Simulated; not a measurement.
**SnO2: what a guessed cell relaxes into**

Aim: relax a trial structure of SnO2 and see where it ends, then test the end with a random kick.

Method: DFT PBE+D3(BJ), scalar-relativistic, plane waves, PAW.

## Step 1: The structure to begin with

Symmetry: P4/mmm, No. 123, tetragonal system. The conventional cell has a = 4.576 Å, b = 4.576 Å, c = 3.780 Å, α = 90.00°, β = 90.00°, γ = 90.00°. Sn (site symmetry 4/mmm) is surrounded by 4 O at 2.29 Å. O (site symmetry mmm) is surrounded by 2 Sn at 2.29 Å.

As a file:

```
Sn O
1.0
     4.57586    0.00000    0.00000
     0.00000    4.57586    0.00000
     0.00000    0.00000    3.78000
Sn O
1 2
Direct
  0.00000 0.00000 0.00000
  0.00000 0.50000 0.00000
  0.50000 0.00000 0.00000
```

Recipe of the guess: sheets of the MnO2 type stacked in turn (P4/mmm, No. 123). Lengths come from tabulated atomic sizes and are only a guess.

## Step 2: Probe: one point on a coarse mesh

Contents of input.yaml:

```yaml
crystal:
  lattice:
    - [4.57586204, 0.0, 0.0]
    - [0.0, 4.57586204, 0.0]
    - [0.0, 0.0, 3.78]
  atoms:
    - { symbol: Sn, position: [0.0, 0.0, 0.0] }
    - { symbol: O, position: [0.0, 0.5, 0.0] }
    - { symbol: O, position: [0.5, 0.0, 0.0] }
basis:
  ecutwfc: 420
kpoints:
  mp_grid: { grid: [4, 4, 4] }
hamiltonian:
  xc: pbe
  dispersion: d3bj
scf:
  occupations: { method: gaussian, width: 0.1 }
  lower_state_search: "off"
output:
  forces: true
  stress: true
  eigenvalues: true
```

Launch:

```
$ dft run input.yaml --threads 1 --pin off --max-ram 2560MiB --backend cpu --events-out ev --progress --plain --runs-dir out
```

Standard output, shortened:

```text
Warning: RAYON_NUM_THREADS=1 ignored (pool sized by the plan → 1); use --threads N
[...]
Pseudopotentials: kind: paw
Pseudopotential: Sn, paw, valence charge 14, recommended cutoff 420 eV (normal), Sn.paw
Pseudopotential: O, paw, valence charge 6, recommended cutoff 420 eV (normal), O.paw
Functional definition: PBE
[...]
Crystal: 3 atoms, lattice volume = 79.148 Å³
Basis set: ecut = 420 eV, 1565 PW (Γ), exchange–correlation on 64×64×54 points (8 copies of the dense FFT grid, shifted against one another)
Bands: 17, of which v1, the nominal top of the filled ones, is band 13 counted from 1 (12 counted from 0)
Symmetry: 16 space group operations
Space group: P4/mmm (ITA 123), of the structure as read, at distance tolerance 4.3e-5 Å
[...]
Free energy (F): -7154.370997 eV
[...]
E sigma→0 (E₀):  -7154.353178 eV
Entropy (-TS):   -0.035638 eV (-11.879 meV/atom)
Fermi energy:    0.638843 eV
[...]
--- Forces (eV/Å), atoms counted from 1 ---
  atom   1  Sn     0.00000000     0.00000000     0.00000000
  atom   2  O      0.00000000    -0.00000000     0.00000000
  atom   3  O      0.00000000     0.00000000     0.00000000
[...]
--- Stress (GPa, compression-positive) ---
      -21.264085       0.000000       0.000000
        0.000000     -21.264085       0.000000
        0.000000       0.000000       0.783305
  P = ⅓ Tr σ = -13.9150 GPa (-139.150 kbar)
--- Band table (eV; the first three rows and the last of 18) ---
  k-point 0: bands = ["-20.4562", "-20.2776", "-20.2776", "-20.2719", "-20.0687", "-15.3795", "-14.4928", "-3.1685", "-2.8143", "-2.8143", "-0.1668", "0.3379", "0.3379", "0.5629", "6.9276", "7.8900", "8.7672"]
[...]
```

It took 1.7 s on 1 thread of Arm Neoverse V1, shared host; peak memory 0.31 GiB.

Read-out: pressure -13.9 GPa, largest force 0.00 eV/Å, gap on this mesh none (metal). A guess like this is first relaxed loosely on the coarse mesh.

## Step 3: A loose first relaxation

input.yaml: that of step 2 with these lines changed.

```diff
@@ -23 +23,6 @@
   eigenvalues: true
+relax:
+  adjacent_minimum: "off"
+  f_tol: 0.04
+  max_steps: 70
+  cell: { stress_tol: 0.4 }
```

Launch:

```
$ dft run input.yaml --threads 1 --pin off --max-ram 2560MiB --backend cpu --events-out ev --progress --plain --runs-dir out
```

Standard output:

```text
Warning: RAYON_NUM_THREADS=1 ignored (pool sized by the plan → 1); use --threads N
Engine: dft, aarch64-unknown-linux-gnu
[... 4 set-up lines as earlier in the session ...]
  parameter kappa = 0.804
  parameter beta = 0.06672455060314922
  exchange = pbe_x(kappa = kappa, mu = beta*pi^2/3)
  correlation = pbe_c(beta = beta)
Crystal: 3 atoms, lattice volume = 79.148 Å³
Basis set: ecut = 420 eV, 1565 PW (Γ), exchange–correlation on 64×64×54 points (8 copies of the dense FFT grid, shifted against one another)
Bands: 17, of which v1, the nominal top of the filled ones, is band 13 counted from 1 (12 counted from 0)
[... 2 set-up lines as earlier in the session ...]
k-points: 18 of 64
Non-local potential: Sn, projectors of the file, l = 0: 2, l = 1: 2, l = 2: 2, l = 3: 2
Non-local potential: O, projectors of the file, l = 0: 2, l = 1: 2, l = 2: 1
PAW form: soft (Blöchl's): semilocal exchange-correlation on the pseudo side does not see the compensation charge
PAW one-centre angular grid: Sn, 590 points (default); XC on 64 Gauss nodes
PAW one-centre angular grid: O, 110 points (default); XC on 64 Gauss nodes
Initial density: superposition of atomic densities (neutral atoms: chi_scale 0, normalization atom), corrected by the library's trained network
Initial wavefunctions: pseudopotential atomic-orbital guess
Functional: x = pbe(κ = 0.804, μ = 0.2195149727645171), c = pbe(β = 0.06672455060314922)
SCF iter   1: F=—  HF=-7154.374918 eV  |F-HF|=—  |Δ(HF+E_count)|=         —  Δρ=8.02e-3  dr2=1.90e-2  ethr=1.77e-3  ⟨swp⟩=5.8  Hψ=1734  notcnv=0
preconditioner: auto → LDOS  [metal: Δε(μ)=0.025 eV  Ē_g=15.944 eV  σ=0.100 eV  W_gap=0.14  n_scr=18 (ndim 8)  ℏωp=21.3 eV  f_vac=0.251  D(μ)=6.87/eV (n_scr^D=84)  β→1.0]
SCF iter   2: F=—  HF=-7154.372183 eV  |F-HF|=—  |Δ(HF+E_count)|=   2.73e-3  Δρ=3.54e-3  dr2=4.83e-3  ethr=7.32e-5  ⟨swp⟩=2.4  Hψ=671  notcnv=0
SCF iter   3: F=—  HF=-7154.371094 eV  |F-HF|=—  |Δ(HF+E_count)|=   1.09e-3  Δρ=1.02e-3  dr2=3.16e-4  ethr=1.86e-5  ⟨swp⟩=3.0  Hψ=581  notcnv=0
SCF iter   4: F=—  HF=-7154.371110 eV  |F-HF|=—  |Δ(HF+E_count)|=   1.55e-5  Δρ=2.41e-4  dr2=4.24e-5  ethr=1.21e-6  ⟨swp⟩=2.0  Hψ=536  notcnv=0
SCF iter   5: F=—  HF=-7154.370995 eV  |F-HF|=—  |Δ(HF+E_count)|=   1.15e-4  Δρ=7.07e-5  dr2=3.34e-6  ethr=1.63e-7  ⟨swp⟩=2.2  Hψ=404  notcnv=0
SCF iter   6: F=—  HF=-7154.370997 eV  |F-HF|=—  |Δ(HF+E_count)|=   1.87e-6  Δρ=1.37e-5  dr2=1.68e-7  ethr=1.28e-8  ⟨swp⟩=2.3  Hψ=422  notcnv=0
SCF iter   7: F=-7154.370997 eV  HF=-7154.370997 eV  |F-HF|=2.40e-9  |Δ(HF+E_count)|=   7.56e-8  Δρ=4.30e-6  dr2=6.46e-9  ethr=3.85e-10  ⟨swp⟩=6.2  Hψ=1377  notcnv=0
SCF 1 converged in 7 iterations: F = -7154.370997 eV  dr2 = 6.46e-9
relax step   1: F+E_penalty+E_count = -7154.37099726 eV  Δ(F+E_penalty+E_count) = +0.000e0 eV  max|allowed force component| = 9.713e-30 eV/Å  Δτ_max = 0.0000 Å  P = -13.915 GPa  Ω = 79.148 Å³  (7 SCF iters, dr2 threshold 1.00e-7 eV, accepted)
Crystal: 3 atoms, lattice volume = 71.799 Å³
Basis set: ecut = 420 eV, 1413 PW (Γ), exchange–correlation on 64×64×54 points (8 copies of the dense FFT grid, shifted against one another)
Initial density: handed on by an earlier stage of this run
Initial wavefunctions: those handed on with the density
iter 1 solved again at ethr=1.38e-3 eV; its pass at ethr=3.10e-3 eV (dr2=3.59e-1 eV) is discarded
SCF iter   1: F=—  HF=-7155.482223 eV  |F-HF|=—  |Δ(HF+E_count)|=         —  Δρ=2.16e-2  dr2=3.60e-1  ethr=1.38e-3  ⟨swp⟩=1.0  Hψ=1971  notcnv=0
preconditioner: auto → LDOS  [insulator: Δε(μ)=0.105 eV  Ē_g=16.673 eV  σ=0.100 eV  W_gap=0.51  n_scr=18 (ndim 8)  ℏωp=22.3 eV  f_vac=0.221  D(μ)=1.87/eV (n_scr^D=10)  ε∞_Penn≈2.8  β→1.0]
SCF iter   2: F=—  HF=-7155.398027 eV  |F-HF|=—  |Δ(HF+E_count)|=   8.42e-2  Δρ=1.00e-2  dr2=4.07e-2  ethr=1.38e-3  ⟨swp⟩=2.8  Hψ=484  notcnv=0
SCF iter   3: F=—  HF=-7155.406991 eV  |F-HF|=—  |Δ(HF+E_count)|=   8.96e-3  Δρ=2.71e-3  dr2=5.16e-3  ethr=1.57e-4  ⟨swp⟩=2.0  Hψ=613  notcnv=0
SCF iter   4: F=—  HF=-7155.406402 eV  |F-HF|=—  |Δ(HF+E_count)|=   5.90e-4  Δρ=6.51e-4  dr2=3.00e-4  ethr=1.98e-5  ⟨swp⟩=2.2  Hψ=415  notcnv=0
SCF iter   5: F=—  HF=-7155.406407 eV  |F-HF|=—  |Δ(HF+E_count)|=   5.35e-6  Δρ=1.08e-4  dr2=8.71e-6  ethr=1.15e-6  ⟨swp⟩=2.2  Hψ=408  notcnv=0
SCF iter   6: F=—  HF=-7155.406326 eV  |F-HF|=—  |Δ(HF+E_count)|=   8.09e-5  Δρ=1.06e-5  dr2=8.77e-8  ethr=1.15e-9  ⟨swp⟩=5.1  Hψ=1690  notcnv=0
SCF iter   7: F=-7155.406326 eV  HF=-7155.406326 eV  |F-HF|=1.83e-9  |Δ(HF+E_count)|=   8.29e-9  Δρ=3.36e-6  dr2=6.30e-9  ethr=3.37e-10  ⟨swp⟩=3.0  Hψ=1178  notcnv=0
SCF 2 converged in 7 iterations: F = -7155.406326 eV  dr2 = 6.30e-9
relax step   2: F+E_penalty+E_count = -7155.40632612 eV  Δ(F+E_penalty+E_count) = -1.035e0 eV  max|allowed force component| = 2.301e-30 eV/Å  Δτ_max = 0.0000 Å  P = -13.716 GPa  Ω = 71.799 Å³  energy of the carried Pulay correction = +1.620e-2 eV  (7 SCF iters, dr2 threshold 3.00e-7 eV, accepted)
Crystal: 3 atoms, lattice volume = 64.837 Å³
Basis set: ecut = 420 eV, 1277 PW (Γ), exchange–correlation on 64×64×54 points (8 copies of the dense FFT grid, shifted against one another)
iter 1 solved again at ethr=1.36e-3 eV; its pass at ethr=3.10e-3 eV (dr2=3.55e-1 eV) is discarded
SCF iter   1: F=—  HF=-7156.351258 eV  |F-HF|=—  |Δ(HF+E_count)|=         —  Δρ=2.21e-2  dr2=3.55e-1  ethr=1.36e-3  ⟨swp⟩=1.0  Hψ=2120  notcnv=0
preconditioner: auto → Resta (q_TF=auto, 2.343 Å⁻¹)  ε∞=2.8  [insulator: Δε(μ)=0.384 eV  Ē_g=17.484 eV  σ=0.100 eV  W_gap=0.99  n_scr=18 (ndim 8)  ℏωp=23.5 eV  f_vac=0.207  D(μ)=0.04/eV (n_scr^D=0)  ε∞_Penn≈2.8]
SCF iter   2: F=—  HF=-7156.279655 eV  |F-HF|=—  |Δ(HF+E_count)|=   7.16e-2  Δρ=1.16e-2  dr2=5.07e-2  ethr=1.36e-3  ⟨swp⟩=2.9  Hψ=500  notcnv=0
SCF iter   3: F=—  HF=-7156.268271 eV  |F-HF|=—  |Δ(HF+E_count)|=   1.14e-2  Δρ=3.51e-3  dr2=6.99e-3  ethr=1.95e-4  ⟨swp⟩=2.3  Hψ=606  notcnv=0
SCF iter   4: F=—  HF=-7156.266284 eV  |F-HF|=—  |Δ(HF+E_count)|=   1.99e-3  Δρ=4.52e-4  dr2=2.33e-4  ethr=2.69e-5  ⟨swp⟩=2.3  Hψ=457  notcnv=0
SCF iter   5: F=—  HF=-7156.266266 eV  |F-HF|=—  |Δ(HF+E_count)|=   1.81e-5  Δρ=1.55e-4  dr2=2.34e-5  ethr=8.95e-7  ⟨swp⟩=2.1  Hψ=482  notcnv=0
SCF iter   6: F=—  HF=-7156.266288 eV  |F-HF|=—  |Δ(HF+E_count)|=   2.22e-5  Δρ=3.03e-5  dr2=8.49e-7  ethr=9.02e-8  ⟨swp⟩=2.7  Hψ=529  notcnv=0
SCF iter   7: F=-7156.266289 eV  HF=-7156.266289 eV  |F-HF|=3.06e-8  |Δ(HF+E_count)|=   1.13e-6  Δρ=7.10e-6  dr2=3.88e-8  ethr=1.15e-9  ⟨swp⟩=7.1  Hψ=1498  notcnv=0
SCF 3 converged in 7 iterations: F = -7156.266289 eV  dr2 = 3.88e-8
relax step   3: F+E_penalty+E_count = -7156.26628903 eV  Δ(F+E_penalty+E_count) = -8.600e-1 eV  max|allowed force component| = 6.574e-29 eV/Å  Δτ_max = 0.0000 Å  P = -9.369 GPa  Ω = 64.837 Å³  energy of the carried Pulay correction = +3.313e-2 eV  (7 SCF iters, dr2 threshold 3.00e-7 eV, accepted)
[... 13 lines left out ...]
relax step   4: F+E_penalty+E_count = -7156.58245525 eV  Δ(F+E_penalty+E_count) = -3.162e-1 eV  max|allowed force component| = 1.136e-29 eV/Å  Δτ_max = 0.0000 Å  P = +2.773 GPa  Ω = 58.664 Å³  energy of the carried Pulay correction = +4.947e-2 eV  (8 SCF iters, dr2 threshold 3.00e-7 eV, accepted)
[... 11 lines left out ...]
relax step   5: F+E_penalty+E_count = -7156.59572236 eV  Δ(F+E_penalty+E_count) = -1.327e-2 eV  max|allowed force component| = 1.145e-29 eV/Å  Δτ_max = 0.0000 Å  P = +0.878 GPa  Ω = 60.299 Å³  energy of the carried Pulay correction = +4.467e-2 eV  (6 SCF iters, dr2 threshold 3.00e-7 eV, accepted)
[... 11 lines left out ...]
relax step   6: F+E_penalty+E_count = -7156.59965940 eV  Δ(F+E_penalty+E_count) = -3.937e-3 eV  max|allowed force component| = 2.367e-29 eV/Å  Δτ_max = 0.0000 Å  P = -0.524 GPa  Ω = 63.629 Å³  energy of the carried Pulay correction = +3.471e-2 eV  (6 SCF iters, dr2 threshold 3.00e-7 eV, accepted)
[... 10 lines left out ...]
relax step   7: F+E_penalty+E_count = -7156.60029308 eV  Δ(F+E_penalty+E_count) = -6.337e-4 eV  max|allowed force component| = 3.155e-30 eV/Å  Δτ_max = 0.0000 Å  P = +0.133 GPa  Ω = 63.724 Å³  energy of the carried Pulay correction = +3.431e-2 eV  (5 SCF iters, dr2 threshold 3.00e-7 eV, accepted)
[... 10 lines left out ...]
relax step   8: F+E_penalty+E_count = -7156.60045748 eV  Δ(F+E_penalty+E_count) = -1.644e-4 eV  max|allowed force component| = 1.249e-30 eV/Å  Δτ_max = 0.0000 Å  P = +0.108 GPa  Ω = 63.724 Å³  stress off target by 5.32e-1 GPa  SCF on the basis re-selected at this cell (its energy is not comparable with the rows above)  (5 SCF iters)
[... 12 lines left out ...]
relax step   9: F+E_penalty+E_count = -7156.59947028 eV  Δ(F+E_penalty+E_count) = +9.872e-4 eV  max|allowed force component| = 2.708e-29 eV/Å  Δτ_max = 0.0000 Å  P = -0.000 GPa  Ω = 64.983 Å³  energy of the carried Pulay correction = -3.720e-3 eV  (6 SCF iters, dr2 threshold 3.00e-7 eV, accepted)
iter 1 solved again at ethr=7.87e-8 eV; its pass at ethr=3.10e-3 eV (dr2=2.05e-5 eV) is discarded
SCF iter   1: F=—  HF=-7156.603522 eV  |F-HF|=—  |Δ(HF+E_count)|=         —  Δρ=1.99e-4  dr2=3.24e-6  ethr=7.87e-8  ⟨swp⟩=3.2  Hψ=2515  notcnv=0
preconditioner: auto → Resta (q_TF=auto, 2.342 Å⁻¹)  ε∞=2.7  [insulator: Δε(μ)=0.489 eV  Ē_g=17.804 eV  σ=0.100 eV  W_gap=1.00  n_scr=18 (ndim 8)  ℏωp=23.5 eV  f_vac=0.298  D(μ)=0.00/eV (n_scr^D=0)  ε∞_Penn≈2.7]
SCF iter   2: F=—  HF=-7156.603884 eV  |F-HF|=—  |Δ(HF+E_count)|=   3.63e-4  Δρ=9.73e-5  dr2=9.64e-7  ethr=1.25e-8  ⟨swp⟩=2.0  Hψ=540  notcnv=0
SCF iter   3: F=—  HF=-7156.603978 eV  |F-HF|=—  |Δ(HF+E_count)|=   9.37e-5  Δρ=4.10e-5  dr2=1.28e-7  ethr=3.71e-9  ⟨swp⟩=2.3  Hψ=404  notcnv=0
SCF iter   4: F=-7156.603996 eV  HF=-7156.603996 eV  |F-HF|=5.24e-9  |Δ(HF+E_count)|=   1.80e-5  Δρ=2.61e-6  dr2=1.70e-9  ethr=7.38e-12  ⟨swp⟩=5.2  Hψ=1641  notcnv=0
SCF 10 converged in 4 iterations: F = -7156.603996 eV  dr2 = 1.70e-9
relax step  10: F+E_penalty+E_count = -7156.60399620 eV  Δ(F+E_penalty+E_count) = -4.526e-3 eV  max|allowed force component| = 2.232e-29 eV/Å  Δτ_max = 0.0000 Å  P = +0.101 GPa  Ω = 64.983 Å³  stress off target by 3.46e-1 GPa  SCF on the basis re-selected at this cell (its energy is not comparable with the rows above)  (4 SCF iters)
basis re-selected at this cell: Δ(F+E_penalty+E_count) = -4.526e-3 eV, ΔP = +0.102 GPa vs the last step (what re-selecting the basis moved, of the pressure what is left beyond the Pulay correction that the steps carried, after the strain that the cell walked since its last selection, with what the two solves' SCF thresholds leave and, on support functions, any second-order correction that the steps lacked; it is no measure of the basis error at this ecutwfc). This SCF's stress stands 3.46e-1 GPa from its target on what of the cell is left free (relax.cell.stress_tol is 4.00e-1 GPa) and its largest allowed force component is 2.23e-29 eV/Å (relax.f_tol is 4.00e-2 eV/Å): within both
SCF converged after 4 iterations
Free energy (F): -7156.603996 eV
Harris-Foulkes:  -7156.603996 eV  (|F-HF|=5.24e-9)
Internal energy: -7156.603981 eV  (E = F + TS)
E sigma→0 (E₀):  -7156.603989 eV
Entropy (-TS):   -0.000015 eV (-0.005 meV/atom)
Fermi energy:    2.942855 eV
--- Per-component energies (eV) ---
  E_band       = -234.731216
  E_kinetic    = 534.716292
  E_local      = -2532.706715  (includes V_loc(G=0)·N_el)
  E_nonlocal   = 66.932139
  E_hartree    = 1207.379872
  E_xc         = -525.438322
  E_vxc        = -278.745749  (∫ρ·V_xc dr)
  E_paw        = -4460.915112  (= ΣΔE_a)
  E_vpaw       = -439.692374  (= ΣTr[D̂ρ^β])
  E_aug_tail   = 0.004810  (compensation charges beyond the density's cutoff)
  E_ewald      = -1446.230913
  E_disp       = -0.346031  (pairwise vdW)
  E_smearing   = -0.000015  (= −TS)
  E_closure    = 0.000000  (closes the sum)
  Σ components = -7156.603996   (vs F -7156.603996, Δ=0.00e0)
--- Forces (eV/Å), atoms counted from 1 ---
  atom   1  Sn     0.00000000    -0.00000000     0.00000000
  atom   2  O     -0.00000000    -0.00000000    -0.00000000
  atom   3  O      0.00000000    -0.00000000    -0.00000000
  max |Σ_I F_I| component: 4.25e-29 eV/Å
--- Stress (GPa, compression-positive) ---
       -0.020672       0.000000       0.000000
        0.000000      -0.020672       0.000000
        0.000000       0.000000       0.345730
  P = ⅓ Tr σ = 0.1015 GPa (1.015 kbar)
--- Band table (eV; the first three rows and the last of 18) ---
  k-point 0: bands = ["-18.8118", "-18.6077", "-17.9791", "-17.9791", "-17.6450", "-14.6142", "-11.8284", "-2.3476", "-2.3476", "0.0272", "1.5857", "1.8510", "2.0917", "2.0917", "9.0952", "9.4861", "13.7796"]
  k-point 1: bands = ["-18.8110", "-18.6040", "-17.9807", "-17.9807", "-17.6449", "-14.5900", "-11.8244", "-2.3274", "-2.3274", "-0.4802", "1.7671", "2.1004", "2.1004", "2.1726", "7.3841", "11.1581", "13.7262"]
  k-point 2: bands = ["-18.8103", "-18.6003", "-17.9823", "-17.9823", "-17.6448", "-14.5656", "-11.8204", "-2.3076", "-2.3076", "-0.8446", "1.6856", "2.1086", "2.1086", "2.6998", "6.4049", "13.1288", "13.6088"]
  k-point 17: bands = ["-18.2550", "-18.0977", "-18.0075", "-18.0075", "-17.6963", "-14.1184", "-14.1184", "-5.8097", "0.4093", "1.2726", "1.2726", "1.9771", "3.1945", "4.0564", "9.2614", "11.5052", "11.5052"]
--- Relaxed structure (8 steps of the walk, 8 accepted, 2 SCFs on fresh bases) ---
  F+E_penalty+E_count = -7156.60399620 eV   max|allowed force component| = 2.232e-29 eV/Å   (the final SCF, on the basis selected at the relaxed cell)
  cell:  # Å, volume = 64.9833 Å³
    - [3.940317126235764, -1.3341793558536166e-33, 0.0]
    - [-1.3341793558536166e-33, 3.940317126235764, 0.0]
    - [0.0, 0.0, 4.185423289840536]
  atoms:
    - { symbol: Sn, position: [2.7895822805667682e-36, -7.674345397684644e-37, 0.0] }
    - { symbol: O, position: [4.619983023299859e-36, 0.49999999999999994, 0.0] }
    - { symbol: O, position: [0.49999999999999994, -6.024603226140325e-37, 0.0] }
```

Wall time 18 s (1 thread of Arm Neoverse V1, shared host); peak memory 0.32 GiB.

Step by step:

| step | E - E(step 1) (eV/cell) | largest force component (eV/Å) | pressure (GPa) | volume (Å³) |
| --- | --- | --- | --- | --- |
| 1 | 0.0000 | 0.0000 | -13.91 | 79.15 |
| 2 | -1.0353 | 0.0000 | -13.72 | 71.80 |
| 3 | -1.8953 | 0.0000 | -9.37 | 64.84 |
| 4 | -2.2115 | 0.0000 | 2.77 | 58.66 |
| 5 | -2.2247 | 0.0000 | 0.88 | 60.30 |
| 6 | -2.2287 | 0.0000 | -0.52 | 63.63 |
| 7 | -2.2293 | 0.0000 | 0.13 | 63.72 |
| 8 | -2.2295 | 0.0000 | 0.11 | 63.72 |
| 9 | -2.2285 | 0.0000 | 0.00 | 64.98 |
| 10 | -2.2330 | 0.0000 | 0.10 | 64.98 |

Step 1 is the start. Steps 8, 10 each repeat the geometry before them on a plane-wave basis chosen anew, so the energy can jump there without any move. The walk judges its steps with a correction for the finite basis (Pulay term) that this column leaves out, so accepted steps can climb here and lower ones be refused.

|  | before | after | change |
| --- | --- | --- | --- |
| a (Å) | 4.576 | 3.940 | -13.9 % |
| b (Å) | 4.576 | 3.940 | -13.9 % |
| c (Å) | 3.780 | 4.185 | +10.7 % |
| volume (Å³/atom) | 26.38 | 21.66 | -17.9 % |
| shortest distance (Å) | 2.288 | 1.970 | -13.9 % |
| space group (0.01 Å) | P4/mmm | P4/mmm | same |

The run keeps the 16 symmetry operations of the start, so it could not have lowered the symmetry.

(Continued in part 2 of 3.)
